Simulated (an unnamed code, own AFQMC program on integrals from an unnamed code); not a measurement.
# The carbon atom (triplet): AFQMC on the coupled-cluster ladder, def2-TZVPP

How near does AFQMC come to the top of the ladder for the carbon atom (triplet)?

Program: unnamed code, Gaussian basis, and an in-house AFQMC program on its integrals; all values are calculated. Level of theory: def2-TZVPP, frozen cores. These are calculated values, not measurements.

The runs, in order: Full CI; PBE (unrestricted); r2SCAN (unrestricted); PBE0 (unrestricted); B3LYP (unrestricted); wB97M-V (unrestricted); B2PLYP (unrestricted); CCSD(T) on UHF; Full CI; Full CI (quintet); CCSDT(Q) on UHF; Phaseless AFQMC, CISD trial on UHF; Phaseless AFQMC, single-determinant trial on UHF; Free-projection AFQMC, CISD trial on UHF.

**1. The atom**

A free atom, in its lowest state of this spin that the program finds.

1 atom, charge 0, spin multiplicity 3.

**2. Full CI**

in.yaml reads:

```yaml
crystal:
  periodic: [false, false, false]
  atoms:
    - {symbol: C, position_ang: [0.000000, 0.000000, 0.000000]}
basis:
  gaussian: {orbitals: def2-TZVPP}
magnetization: {spin_polarized: false, initial_magnetization: 2}
correlation: {method: fci, electrons: outside_noble_gas}
```

Run with:

```sh
dft run in.yaml --threads 1 --pin off --events-out ev --progress --plain --max-ram 24576MiB --backend cuda --devices 0, --max-vram 18GiB
```

The program printed:

```text
Functional definition: HF
  name "HF"
  cite "Fock, Z. Phys. 61, 126 (1930) doi:10.1007/BF01340294"
  parent pbe
  exchange = exact_x
  correlation = 0
292 factors; integrals over basis functions are off by at most 3.8e-8 eV
mean field evaluation 1: about -1024.7963 eV, gradient 6.9e0 eV
mean field evaluation 2: about -1024.7963 eV, gradient 6.9e0 eV
mean field evaluation 4: about -1025.5223 eV, gradient 1.2e0 eV
mean field evaluation 8: about -1025.5297 eV, gradient 6.5e-5 eV
mean field evaluation 16: about -1025.5297 eV, gradient 1.1e-4 eV
mean field evaluation 32: about -1025.5297 eV, gradient 1.6e-6 eV
mean field -1025.52967717 eV, -37.6875205072 hartree, gradient 1.6e-6 eV, S^2 2.000000; 3 other end points of the search recorded, 0 dependent functions left out
1 core orbitals not correlated: weight in the atoms' cores, before any rotation towards them, 1.000 or more for the frozen orbitals, at most 0.000 for the correlated occupied ones
reference -1025.52967717 eV, -37.6875205072 hartree; 3, 1 occupied and 27, 29 virtual orbitals, 292 factors
state -1028.08589950 eV, -37.7814599448 hartree
Total energy: -1028.08589950 eV, -37.7814599448 hartree
```

Wall time 54 s (1 × NVIDIA H100 80GB HBM3 with 1 thread of AMD EPYC 7R13 (Zen 3), shared host).

From the report: 23,500 determinants, symmetry B2g.

**3. PBE (unrestricted)**

in.yaml reads:

```yaml
crystal:
  periodic: [false, false, false]
  atoms:
    - {symbol: C, position_ang: [0.000000, 0.000000, 0.000000]}
basis:
  gaussian: {orbitals: def2-TZVPP}
magnetization: {spin_polarized: true, initial_magnetization: 2}
hamiltonian: {xc: {name: PBE}}
output: {orbitals: {seedname: orbitals}}
```

Run with:

```sh
dft run in.yaml --threads 1 --pin off --events-out ev --progress --plain --max-ram 8192MiB --backend cpu
```

The program printed:

```text
Functional definition: PBE
  name "PBE"
  cite "Perdew, Burke & Ernzerhof, Phys. Rev. Lett. 77, 3865 (1996) doi:10.1103/PhysRevLett.77.3865"
  parent pbe
  parameter kappa = 0.804
  parameter beta = 0.06672455060314922
  exchange = pbe_x(kappa = kappa, mu = beta*pi^2/3)
  correlation = pbe_c(beta = beta)
180 factors; their error is unknown
mean field evaluation 1: about -1028.2214 eV, gradient 6.5e0 eV
mean field evaluation 2: about -1028.3522 eV, gradient 4.6e0 eV
mean field evaluation 4: about -1028.4834 eV, gradient 1.5e-2 eV
mean field evaluation 8: about -1028.4807 eV, gradient 1.4e-4 eV
mean field evaluation 16: about -1028.4807 eV, gradient 8.4e-4 eV
mean field evaluation 32: about -1028.3784 eV, gradient 4.2e0 eV
mean field -1028.48071011 eV, -37.7959689671 hartree, gradient 1.0e-5 eV, S^2 2.002882; 5 other end points of the search recorded, 0 dependent functions left out
reference -1028.48073725 eV, -37.7959699648 hartree; 4, 2 occupied and 27, 29 virtual orbitals, 180 factors
Total energy: -1028.48073725 eV, -37.7959699648 hartree
```

Run time: 0.58 s. Hardware: 1 thread of AMD EPYC 7R13 (Zen 3), shared host.

From the report: ⟨S²⟩ of the determinant 2.003 (pure triplet: 2.00).

**4. r2SCAN (unrestricted)**

in.yaml: that of step 3 with these lines changed.

```diff
@@ -7,3 +7,2 @@
 magnetization: {spin_polarized: true, initial_magnetization: 2}
-hamiltonian: {xc: {name: PBE}}
-output: {orbitals: {seedname: orbitals}}
+hamiltonian: {xc: {name: r2SCAN}}
```

Same command.

The program printed:

```text
Functional definition: r2SCAN
  name "r2SCAN"
  cite "Furness, Kaplan, Ning, Perdew & Sun, J. Phys. Chem. Lett. 11, 8208 (2020) doi:10.1021/acs.jpclett.0c02405"
  cite "Furness, Kaplan, Ning, Perdew & Sun, J. Phys. Chem. Lett. 11, 9248 (2020) doi:10.1021/acs.jpclett.0c03077"
  parent r2scan
  parameter k0 = 0.174
  parameter k1 = 0.065
  parameter a1 = 4.9479
  exchange = r2scan_x(k0 = k0, k1 = k1, a1 = a1)
  correlation = r2scan_c
180 factors; their error is unknown
mean field evaluation 1: about -1029.3131 eV, gradient 5.9e0 eV
mean field evaluation 2: about -1029.4558 eV, gradient 2.5e0 eV
mean field evaluation 4: about -1029.4899 eV, gradient 1.9e-2 eV
mean field evaluation 8: about -1029.4862 eV, gradient 7.0e-4 eV
mean field evaluation 16: about -1029.4862 eV, gradient 3.3e-5 eV
mean field -1029.48622174 eV, -37.8329208382 hartree, gradient 4.8e-5 eV, S^2 2.006269; 1 other end points of the search recorded, 0 dependent functions left out
reference -1029.48623029 eV, -37.8329211522 hartree; 4, 2 occupied and 27, 29 virtual orbitals, 180 factors
Total energy: -1029.48623029 eV, -37.8329211522 hartree
```

It took 0.73 s on 1 thread of AMD EPYC 7R13 (Zen 3), shared host.

From the report: ⟨S²⟩ of the determinant 2.006 (pure triplet: 2.00).

**5. PBE0 (unrestricted)**

in.yaml: that of step 4 with these lines changed.

```diff
@@ -7,2 +7,3 @@
 magnetization: {spin_polarized: true, initial_magnetization: 2}
-hamiltonian: {xc: {name: r2SCAN}}
+hamiltonian: {xc: {name: PBE0}}
+output: {orbitals: {seedname: orbitals}}
```

Launched as before.

The program printed:

```text
Functional definition: PBE0
  name "PBE0"
  cite "Adamo & Barone, J. Chem. Phys. 110, 6158 (1999) doi:10.1063/1.478522"
  cite "Perdew, Burke & Ernzerhof, Phys. Rev. Lett. 77, 3865 (1996) doi:10.1103/PhysRevLett.77.3865"
  parent pbe
  parameter a = 0.25
  parameter kappa = 0.804
  parameter beta = 0.06672455060314922
  exchange = (1 - a)*pbe_x(kappa = kappa, mu = beta*pi^2/3) + a*exact_x
  correlation = pbe_c(beta = beta)
180 factors; their error is unknown
mean field evaluation 1: about -1028.6204 eV, gradient 4.7e0 eV
mean field evaluation 2: about -1028.7223 eV, gradient 1.5e0 eV
mean field evaluation 4: about -1028.7361 eV, gradient 1.2e-2 eV
mean field evaluation 8: about -1028.7366 eV, gradient 5.1e-4 eV
mean field -1028.73659619 eV, -37.8053726073 hartree, gradient 1.1e-5 eV, S^2 2.003739; 0 other end points of the search recorded, 0 dependent functions left out
reference -1028.73661616 eV, -37.8053733413 hartree; 4, 2 occupied and 27, 29 virtual orbitals, 180 factors
Total energy: -1028.73661616 eV, -37.8053733413 hartree
```

Run time: 0.24 s. Hardware: 1 thread of AMD EPYC 7R13 (Zen 3), shared host.

From the report: ⟨S²⟩ of the determinant 2.004 (pure triplet: 2.00).

**6. B3LYP (unrestricted)**

in.yaml: that of step 5 with these lines changed.

```diff
@@ -7,3 +7,2 @@
 magnetization: {spin_polarized: true, initial_magnetization: 2}
-hamiltonian: {xc: {name: PBE0}}
-output: {orbitals: {seedname: orbitals}}
+hamiltonian: {xc: {name: B3LYP}}
```

The command is unchanged.

The program printed:

```text
Functional definition: B3LYP
  name "B3LYP"
  cite "Stephens, Devlin, Chabalowski & Frisch, J. Phys. Chem. 98, 11623 (1994) doi:10.1021/j100096a001"
  cite "Becke, Phys. Rev. A 38, 3098 (1988) doi:10.1103/PhysRevA.38.3098"
  cite "Lee, Yang & Parr, Phys. Rev. B 37, 785 (1988) doi:10.1103/PhysRevB.37.785"
  cite "Vosko, Wilk & Nusair, Can. J. Phys. 58, 1200 (1980) doi:10.1139/p80-159"
  parameter a0 = 0.2
  parameter ax = 0.72
  parameter ac = 0.81
  exchange = (1 - a0 - ax)*slater_x + ax*b88_x + a0*exact_x
  correlation = (1 - ac)*vwn_rpa_c + ac*lyp_c
180 factors; their error is unknown
mean field evaluation 1: about -1030.0658 eV, gradient 5.2e0 eV
mean field evaluation 2: about -1030.1778 eV, gradient 2.3e0 eV
mean field evaluation 4: about -1030.2088 eV, gradient 9.2e-3 eV
mean field evaluation 8: about -1030.2087 eV, gradient 5.1e-4 eV
mean field -1030.20870604 eV, -37.8594716465 hartree, gradient 4.4e-6 eV, S^2 2.003703; 0 other end points of the search recorded, 0 dependent functions left out
reference -1030.20886641 eV, -37.8594775398 hartree; 4, 2 occupied and 27, 29 virtual orbitals, 180 factors
Total energy: -1030.20886641 eV, -37.8594775398 hartree
```

Wall time 0.22 s (1 thread of AMD EPYC 7R13 (Zen 3), shared host).

From the report: ⟨S²⟩ of the determinant 2.004 (pure triplet: 2.00).

**7. wB97M-V (unrestricted)**

in.yaml: that of step 6 with these lines changed.

```diff
@@ -7,2 +7,3 @@
 magnetization: {spin_polarized: true, initial_magnetization: 2}
-hamiltonian: {xc: {name: B3LYP}}
+hamiltonian: {xc: {name: wB97M-V}}
+output: {orbitals: {seedname: orbitals}}
```

The command is unchanged.

The program printed, shortened:

```text
Functional definition: wB97M-V
  name "wB97M-V"
  cite "Mardirossian & Head-Gordon, J. Chem. Phys. 144, 214110 (2016) doi:10.1063/1.4952647"
  cite "Becke, J. Chem. Phys. 107, 8554 (1997) doi:10.1063/1.475007"
  cite "Vydrov & Van Voorhis, J. Chem. Phys. 133, 244103 (2010) doi:10.1063/1.3521275"
  # Of w^i u^j: cxij and so on, Table III.
[...]
  gx(w, u) = 1 - cx + cx01*u + cx10*w
  gss(w, u) = css00 + css04*u^4 + css10*w + css20*w^2 + css43*w^4*u^3
  gos(w, u) = cos00 + cos10*w + (cos20 + cos21*u)*w^2 + (cos60 + cos61*u)*w^6
[...]
      + integral(e_c_pw_mod_opposite_spin*gos(b97_w_opposite, b97_u_opposite)) + vv10(b, c)
180 factors; their error is unknown
39 factors; integrals over basis functions are off by at most 3.8e-5 eV
[...]
mean field -1029.85264801 eV, -37.8463867550 hartree, gradient 7.0e-5 eV, S^2 2.002195; 0 other end points of the search recorded, 0 dependent functions left out
reference -1029.85267268 eV, -37.8463876618 hartree; 4, 2 occupied and 27, 29 virtual orbitals, 180 factors
Total energy: -1029.85267268 eV, -37.8463876618 hartree
```

Wall time 0.49 s (1 thread of AMD EPYC 7R13 (Zen 3), shared host).

From the report: ⟨S²⟩ of the determinant 2.002 (pure triplet: 2.00).

**8. B2PLYP (unrestricted)**

in.yaml: that of step 7 with these lines changed.

```diff
@@ -7,3 +7,3 @@
 magnetization: {spin_polarized: true, initial_magnetization: 2}
-hamiltonian: {xc: {name: wB97M-V}}
-output: {orbitals: {seedname: orbitals}}
+hamiltonian: {xc: {name: B2PLYP}}
+correlation: {electrons: outside_noble_gas}
```

Same command.

The program printed, shortened:

```text
Functional definition: B2PLYP
  name "B2PLYP"
  cite "Grimme, J. Chem. Phys. 124, 034108 (2006) doi:10.1063/1.2148954"
  cite "Becke, Phys. Rev. A 38, 3098 (1988) doi:10.1103/PhysRevA.38.3098"
  cite "Lee, Yang & Parr, Phys. Rev. B 37, 785 (1988) doi:10.1103/PhysRevB.37.785"
[...]
190 factors; integrals over basis functions are off by at most 5.4e-5 eV
[...]
mean field -1028.72490022 eV, -37.8049427882 hartree, gradient 2.0e-6 eV, S^2 2.005648; 0 other end points of the search recorded, 0 dependent functions left out
1 core orbitals not correlated: weight in the atoms' cores, before any rotation towards them, 1.000 or more for the frozen orbitals, at most 0.000 for the correlated occupied ones
reference -1028.72499922 eV, -37.8049464266 hartree; 3, 1 occupied and 27, 29 virtual orbitals, 190 factors
second order -2.22589323 eV of doubles, -0.00000000 eV of singles
Total energy: -1029.32599040 eV, -37.8270324448 hartree
```

Run time: 0.27 s. Hardware: 1 thread of AMD EPYC 7R13 (Zen 3), shared host.

From the report: ⟨S²⟩ of the determinant 2.006 (pure triplet: 2.00).

**9. CCSD(T) on UHF**

in.yaml reads:

```yaml
crystal:
  periodic: [false, false, false]
  atoms:
    - {symbol: C, position_ang: [0.000000, 0.000000, 0.000000]}
basis:
  gaussian: {orbitals: def2-TZVPP}
magnetization: {spin_polarized: true, initial_magnetization: 2}
correlation: {method: ccsd_t, electrons: outside_noble_gas, hamiltonian_folder: ham}
```

Run with:

```sh
dft run in.yaml --threads 1 --pin off --events-out ev --progress --plain --max-ram 24576MiB --backend cuda --devices 0, --max-vram 18GiB
```

The program printed, shortened:

```text
Functional definition: HF
  name "HF"
  cite "Fock, Z. Phys. 61, 126 (1930) doi:10.1007/BF01340294"
  parent pbe
[...]
190 factors; integrals over basis functions are off by at most 5.4e-5 eV
[...]
mean field -1025.66459929 eV, -37.6924788034 hartree, gradient 1.7e-6 eV, S^2 2.009981; 4 other end points of the search recorded, 0 dependent functions left out
1 core orbitals not correlated: weight in the atoms' cores, before any rotation towards them, 1.000 or more for the frozen orbitals, at most 0.000 for the correlated occupied ones
reference -1025.66459929 eV, -37.6924788034 hartree; 3, 1 occupied and 27, 29 virtual orbitals, 190 factors
second order -1.79894479 eV of doubles, -0.00000000 eV of singles
cycle   1  -2.16640659 eV  change   -3.7e-1 eV  update   4.6e-2
[...]
cycle   9  -2.35433588 eV  change    1.8e-6 eV  update   7.0e-7
perturbative correction -0.05525529 eV, -0.0020305946 hartree
Total energy: -1028.07419046 eV, -37.7810296456 hartree
```

It took 22 s on 1 × NVIDIA H100 80GB HBM3 with 1 thread of AMD EPYC 7R13 (Zen 3), shared host.

From the report: ⟨S²⟩ of the determinant 2.010 (pure triplet: 2.00); correlation -2.4096 eV; T1 0.009; largest double amplitude 0.10.

This run also writes the integrals to the folder ham.

**10. Full CI**

in.yaml reads:

```yaml
hamiltonian:
  integrals:
    folder: ../ham
correlation: {method: fci}
```

Same command.

The program printed:

```text
Functional definition: HF
  name "HF"
  cite "Fock, Z. Phys. 61, 126 (1930) doi:10.1007/BF01340294"
  parent pbe
  exchange = exact_x
  correlation = 0
reference -1025.66459929 eV, -37.6924788034 hartree; 3, 1 occupied and 27, 29 virtual orbitals, 190 factors
state -1028.08834574 eV, -37.7815498425 hartree
Total energy: -1028.08834574 eV, -37.7815498425 hartree
```

Wall time 24 s (1 × NVIDIA H100 80GB HBM3 with 1 thread of AMD EPYC 7R13 (Zen 3), shared host).

From the report: 15,200 determinants.

(Part 1 of 2 ends here.)
